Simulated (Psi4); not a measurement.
# A workflow on CuF (fluorocopper)

Aim: a structure relaxation (singlet CuF, PBE/6-31G**), then the energy (doublet CuF+, UPBE/6-31G**), then a structure relaxation (doublet CuF+, UPBE/6-31G**), then a single-point energy (singlet CuF, PBE/6-31G**) of CuF. 

The results are computed with Psi4 1.11.

**Experimental background.**

From NIST CCCBDB, for the gas: dipole moment 5.77 D.

Huber and Herzberg, Constants of Diatomic Molecules quotes, for the gas: bond length 1.74493 Å.

The runs below are set against these values where they give the same quantity.

## Step 1: Starting point

CuF has 2 atoms, charge 0, and is taken as a singlet. SMILES: `[F][Cu]`. All atoms were displaced at random from a relaxed shape. The run starts from this shape.

Bond lengths: F1–Cu2 1.972 Å.

## Step 2: A structure relaxation at PBE/6-31G(d,p) (density fitting, Cartesian functions) (run 1)

Contents of job.py:

```python
import psi4

psi4.set_memory(1600000000)
psi4.set_num_threads(1)
psi4.set_output_file('cuf.out', False)

molecule = psi4.geometry("""
0 1
F      0.814932    -0.261669     0.378631
Cu    -0.887903     0.299466    -0.442532
""")

psi4.set_options(dict(basis='6-31G**'))

result = psi4.optimize("PBE", molecule=molecule)
print(f'total energy {result:.8f} hartree = {result * 27.211386:.5f} eV')
molecule.save_xyz_file('final.xyz', False)
for k, v in sorted(psi4.core.scalar_variables().items()):
    print(f'{k:45s} {v:18.10f}')
```

On the command line:

```bash
$ python job.py
```

cuf.out:

```text
[...]
  Running in c2v symmetry.
[...]
  Nuclear repulsion =   70.037762229372632
[...]
  Multiplicity = 1
[...]
  Nalpha       = 19
  Nbeta        = 19
[...]
    Number of basis functions: 54
[...]
   @DF-RKS iter   1: -1736.51796305307653    7.76076e-01   1.18921e-01 ADIIS
[...]
   @DF-RKS iter   8: -1739.67923716029100   -1.59162e-12   1.04792e-09 DIIS
[...]
    Orbital Energies [Eh]
    ---------------------
    Doubly Occupied:
       1A1  -321.494074     2A1   -38.290130     3A1   -33.596146
       1B2   -33.580019     1B1   -33.580019     4A1   -24.208107
       5A1    -4.096651     6A1    -2.656098     2B2    -2.619568
       2B1    -2.619568     7A1    -0.984591     8A1    -0.351780
       3B2    -0.297456     3B1    -0.297456     9A1    -0.183789
       4B2    -0.169313     4B1    -0.169313     1A2    -0.161448
      10A1    -0.161448
[...]
  @DF-RKS Final Energy: -1739.67923716029100
   => Energetics <=
    Nuclear Repulsion Energy =             83.2406988642074737
    One-Electron Energy =               -2592.5031449768448510
    Two-Electron Energy =                 846.9317232841058285
    DFT Exchange-Correlation Energy =     -77.3485143317593469
    Empirical Dispersion Energy =           0.0000000000000000
    VV10 Nonlocal Energy =                  0.0000000000000000
    Total Energy =                      -1739.6792371602909952
[...]
 Multipole Moments:
 ------------------------------------------------------------------------------------
     Multipole            Electronic (a.u.)      Nuclear  (a.u.)        Total (a.u.)
 ------------------------------------------------------------------------------------
 L = 1.  Multiply by 2.5417464519 to convert [e a0] to [Debye]
 Dipole X            :          0.0000000            0.0000000            0.0000000
 Dipole Y            :          0.0000000            0.0000000            0.0000000
 Dipole Z            :         -1.8695750            0.5898625           -1.2797125
 Magnitude           :                                                    1.2797125
[...]
  -Total Gradient:
     Atom            X                  Y                   Z
    ------   -----------------  -----------------  -----------------
       1        0.000000000000     0.000000000000    -0.000304953771
       2        0.000000000000    -0.000000000000     0.000167185101
[...]
    Final optimized geometry and variables:
    Molecular point group: c2v
    Full point group: C_inf_v
    Geometry (in Angstrom), charge = 0, multiplicity = 1:
    F            0.000000000000     0.000000000000     1.274466780960
    CU           0.000000000000     0.000000000000    -0.384760662700
[...]
```

Standard output:

```text
Optimizer: Optimization complete!
total energy -1739.67923716 hartree = -47339.08324 eV
CURRENT ENERGY                                  -1739.6792371603
CURRENT REFERENCE ENERGY                        -1739.6792371603
DD SOLVATION ENERGY                                 0.0000000000
DFT FUNCTIONAL TOTAL ENERGY                     -1739.6792371603
DFT TOTAL ENERGY                                -1739.6792371603
DFT VV10 ENERGY                                     0.0000000000
DFT XC ENERGY                                     -77.3485143318
GRID ELECTRONS ALPHA                               18.9999919496
GRID ELECTRONS BETA                                18.9999919496
GRID ELECTRONS TOTAL                               37.9999838992
NUCLEAR REPULSION ENERGY                           83.2406988642
ONE-ELECTRON ENERGY                             -2592.5031449768
OPTIMIZATION ITERATIONS                             7.0000000000
PCM POLARIZATION ENERGY                             0.0000000000
PE ENERGY                                           0.0000000000
SCF ITERATION ENERGY                            -1739.6792371603
SCF ITERATIONS                                      8.0000000000
SCF TOTAL ENERGY                                -1739.6792371603
TWO-ELECTRON ENERGY                               846.9317232841
XC GRID RADIAL POINTS                              75.0000000000
XC GRID SPHERICAL POINTS                          302.0000000000
XC GRID TOTAL POINTS                            43455.0000000000
```

Wall time 9.3 s (1 thread of AMD EPYC 9R45 (Zen 5), shared host); peak memory 0.32 GiB.

Step by step:

| step | energy from the first frame kept (eV) | largest force (eV/Å) |
| --- | --- | --- |
| 0 | 0.0000 | 4.4121 |
| 1 | -0.8232 | 2.1839 |
| 2 | -0.6779 | 5.0256 |
| 3 | -0.9180 | 0.5622 |
| 4 | -0.9228 | 0.1692 |
| 5 | -0.9231 | 0.0478 |
| 6 | -0.9232 | 0.0157 |

After the run. Bond lengths: F1–Cu2 1.659 Å.

## Step 3: The doublet cation: a single-point energy at UPBE/6-31G(d,p) (density fitting, Cartesian functions) (run 2)

Contents of run.py:

```python
import psi4

psi4.set_memory('1600 MB')
psi4.set_num_threads(1)
psi4.set_output_file('cuf.out', False)

molecule = psi4.geometry("""
1 2
F
Cu 1 1.659228
units angstrom
""")

psi4.set_options({
    'basis': '6-31G**',
    'reference': 'uks',
})

E = psi4.energy('pbe')
print('E =', round(E, 9))
```

On the command line:

```bash
$ python run.py
```

cuf.out:

```text
[...]
  Running in c2v symmetry.
[...]
  Nuclear repulsion =   83.240670953521771
[...]
  Multiplicity = 2
[...]
  Nalpha       = 19
  Nbeta        = 18
[...]
    Number of basis functions: 54
[...]
   @DF-UKS iter   1: -1736.18100480417274    1.32715e+00   1.19157e-01 ADIIS
[...]
   @DF-UKS iter  15: -1739.34190168658711   -4.42437e-08   2.25876e-07 DIIS
[...]
   @S^2 Observed:                7.517046567E-01
[...]
    Orbital Energies [Eh]
    ---------------------
    Alpha Occupied:
       1A1  -321.893629     2A1   -38.698652     3A1   -34.001645
       1B2   -34.000588     1B1   -33.972602     4A1   -24.544854
       5A1    -4.511931     6A1    -3.067447     2B2    -3.061004
       2B1    -3.006543     7A1    -1.315837     8A1    -0.682685
       3B2    -0.664698     3B1    -0.624729     4B2    -0.583774
       9A1    -0.568002     1A2    -0.564696    10A1    -0.539059
       4B1    -0.537644
    Alpha Virtual:
      11A1    -0.413506     5B2    -0.239001     5B1    -0.230432
      12A1    -0.158133    13A1    -0.075045     6B2    -0.012374
[...]
  @DF-UKS Final Energy: -1739.34190168658711
   => Energetics <=
    Nuclear Repulsion Energy =             83.2406709535217715
    One-Electron Energy =               -2578.3253350919426339
    Two-Electron Energy =                 832.7619213728655723
    DFT Exchange-Correlation Energy =     -77.0191589210317886
    Empirical Dispersion Energy =           0.0000000000000000
    VV10 Nonlocal Energy =                  0.0000000000000000
    Total Energy =                      -1739.3419016865871072
  UHF NO Occupations:
  HONO-2 :    3 B2 1.9997334
  HONO-1 :   10 A1 1.9995148
[...]
 Multipole Moments:
 ------------------------------------------------------------------------------------
     Multipole            Electronic (a.u.)      Nuclear  (a.u.)        Total (a.u.)
 ------------------------------------------------------------------------------------
 L = 1.  Multiply by 2.5417464519 to convert [e a0] to [Debye]
 Dipole X            :          0.0000000            0.0000000            0.0000000
 Dipole Y            :          0.0000000            0.0000000            0.0000000
 Dipole Z            :          2.2478907           -0.5898627            1.6580280
 Magnitude           :                                                    1.6580280
[...]
```

Standard output:

```text
E = -1739.341901687
```

It took 2.4 s on 1 thread of AMD EPYC 9R45 (Zen 5), shared host; peak memory 0.28 GiB.

## Step 4: The doublet cation: a structure relaxation at UPBE/6-31G(d,p) (density fitting, Cartesian functions) (run 3)

Contents of cuf.dat:

```
memory 1600 MB

molecule system {
  1 2
  F
  Cu 1 1.659228
  symmetry c1
}

set reference uks

E = opt('pbe/6-31G**')
```

On the command line:

```bash
$ psi4 -n 1 cuf.dat cuf.out
```

cuf.out:

```text
[...]
  Running in c1 symmetry.
[...]
  Nuclear repulsion =   83.240670953521771
[...]
  Multiplicity = 2
[...]
  Nalpha       = 19
  Nbeta        = 18
[...]
    Number of basis functions: 54
[...]
   @DF-UKS iter   1: -1736.18100583858404    1.32715e+00   6.90777e-02 ADIIS/DIIS
[...]
   @DF-UKS iter  11: -1739.34219316308054    1.13687e-12   8.86176e-09 DIIS
[...]
   @S^2 Observed:                7.517119234E-01
[...]
  @DF-UKS Final Energy: -1739.34219316308054
   => Energetics <=
    Nuclear Repulsion Energy =             82.1277529307638758
    One-Electron Energy =               -2576.2152898534354790
    Two-Electron Energy =                 831.7622106625063907
    DFT Exchange-Correlation Energy =     -77.0168669029154671
    Empirical Dispersion Energy =           0.0000000000000000
    VV10 Nonlocal Energy =                  0.0000000000000000
    Total Energy =                      -1739.3421931630805375
  UHF NO Occupations:
  HONO-2 :   17  A 1.9997286
  HONO-1 :   18  A 1.9995164
[...]
 Multipole Moments:
 ------------------------------------------------------------------------------------
     Multipole            Electronic (a.u.)      Nuclear  (a.u.)        Total (a.u.)
 ------------------------------------------------------------------------------------
 L = 1.  Multiply by 2.5417464519 to convert [e a0] to [Debye]
 Dipole X            :          0.0000000            0.0000000            0.0000000
 Dipole Y            :         -0.0000000            0.0000000           -0.0000000
 Dipole Z            :          2.2740464           -0.5978560            1.6761904
 Magnitude           :                                                    1.6761904
[...]
  -Total Gradient:
     Atom            X                  Y                   Z
    ------   -----------------  -----------------  -----------------
       1       -0.000000000877     0.000000000877     0.000263027185
       2        0.000000000871    -0.000000000871    -0.000103298496
[...]
    Final optimized geometry and variables:
    Molecular point group: c1
    Full point group: C_inf_v
    Geometry (in Angstrom), charge = 1, multiplicity = 2:
    F
    CU            1    1.681712
    Psi4 run time: 0:00:07.46
[...]
```

On the terminal:

```text
Optimizer: Optimization complete!
```

Wall time 8.4 s (1 thread of AMD EPYC 9R45 (Zen 5), shared host); peak memory 0.32 GiB.

Steps, from the record of the run:

| step | energy from the first frame kept (eV) | largest force (eV/Å) |
| --- | --- | --- |
| 0 | 0.0000 | 0.7303 |
| 1 | -0.0076 | 0.1458 |
| 2 | -0.0079 | 0.0135 |

After the run. Bond lengths: F1–Cu2 1.682 Å.

## Step 5: The energy at PBE/6-31G(d,p) (density fitting, Cartesian functions) (run 4)

Contents of cuf.in:

```
memory 1.6 GB

molecule mol {
  0 1
  F      0.622387    -0.198219     0.285780
  Cu    -0.829774     0.280311    -0.414500
}


energy('pbe/6-31G**')
```

On the command line:

```bash
$ psi4 -n 1 cuf.in cuf.out
```

cuf.out:

```text
[...]
  Running in c2v symmetry.
[...]
  Nuclear repulsion =   82.127776726576187
[...]
  Multiplicity = 1
[...]
  Nalpha       = 19
  Nbeta        = 19
[...]
    Number of basis functions: 54
[...]
   @DF-RKS iter   1: -1736.80670093544586    6.80821e-01   1.16657e-01 ADIIS
[...]
   @DF-RKS iter  13: -1739.67894671598856   -3.62843e-09   6.80225e-07 DIIS
[...]
    Orbital Energies [Eh]
    ---------------------
    Doubly Occupied:
       1A1  -321.492849     2A1   -38.288344     3A1   -33.594219
       1B1   -33.578401     1B2   -33.578401     4A1   -24.205404
       5A1    -4.094924     6A1    -2.653749     2B1    -2.618177
       2B2    -2.618177     7A1    -0.979543     8A1    -0.346617
       3B1    -0.292100     3B2    -0.292100     9A1    -0.183368
       4B1    -0.168900     4B2    -0.168900     1A2    -0.160369
      10A1    -0.160369
[...]
  @DF-RKS Final Energy: -1739.67894671598856
   => Energetics <=
    Nuclear Repulsion Energy =             82.1277767265761867
    One-Electron Energy =               -2590.3614689315782016
    Two-Electron Energy =                 845.9011341976565745
    DFT Exchange-Correlation Energy =     -77.3463887086429196
    Empirical Dispersion Energy =           0.0000000000000000
    VV10 Nonlocal Energy =                  0.0000000000000000
    Total Energy =                      -1739.6789467159885589
[...]
 Multipole Moments:
 ------------------------------------------------------------------------------------
     Multipole            Electronic (a.u.)      Nuclear  (a.u.)        Total (a.u.)
 ------------------------------------------------------------------------------------
 L = 1.  Multiply by 2.5417464519 to convert [e a0] to [Debye]
 Dipole X            :          0.0000000            0.0000000            0.0000000
 Dipole Y            :          0.0000000            0.0000000            0.0000000
 Dipole Z            :         -1.9086518            0.5978558           -1.3107960
 Magnitude           :                                                    1.3107960
[...]
```

Run time: 1.9 s. Hardware: 1 thread of AMD EPYC 9R45 (Zen 5), shared host; peak memory 0.28 GiB.

## Step 6: Outcome

| quantity | value |
| --- | --- |
| run 1, PBE/6-31G**: total energy at the end | -1739.67924 Eh |
| run 1, PBE/6-31G**: dipole moment | 3.25 D |
| run 1, PBE/6-31G**: HOMO energy | -4.39 eV |
| run 1, PBE/6-31G**: LUMO energy | -3.51 eV |
| run 1, PBE/6-31G**: HOMO–LUMO gap | 0.89 eV |
| run 1, PBE/6-31G**: bond length | 1.659 Å |
| doublet cation, run 2: total energy | -1739.34190 Eh |
| doublet cation, run 2: HOMO energy (highest over α and β) | -14.23 eV |
| doublet cation, run 2: LUMO energy (lowest over α and β) | -14.22 eV |
| doublet cation, run 2: ⟨S²⟩ | 0.752 |
| doublet cation, run 3: total energy at the end | -1739.34219 Eh |
| doublet cation, run 3: HOMO energy (highest over α and β) | -14.20 eV |
| doublet cation, run 3: LUMO energy (lowest over α and β) | -14.19 eV |
| doublet cation, run 3: bond length | 1.682 Å |
| doublet cation, run 3: ⟨S²⟩ | 0.752 |
| run 4, PBE/6-31G**: total energy | -1739.67895 Eh |
| run 4, PBE/6-31G**: dipole moment | 3.33 D |
| run 4, PBE/6-31G**: HOMO energy | -4.36 eV |
| run 4, PBE/6-31G**: LUMO energy | -3.54 eV |
| run 4, PBE/6-31G**: HOMO–LUMO gap | 0.82 eV |
| adiabatic ionisation energy (to the doublet cation, no zero-point term) | 9.171 eV |

What this shows: The adiabatic ionisation energy (to the doublet cation, no zero-point term) is 9.17 eV (211 kcal/mol). The optimisation (run 1, PBE/6-31G**) took 7 steps and changed the energy by -0.923 eV. At PBE/6-31G**: The measured dipole moment is 5.77 D (NIST CCCBDB); the computed value is 2.52 D (44 %) too low. At PBE/6-31G**: The measured bond length is 1.745 Å (Huber and Herzberg, Constants of Diatomic Molecules); the computed value is 0.086 Å (5 %) too low. The optimisation (doublet cation, run 3) took 3 steps and changed the energy by -0.008 eV.
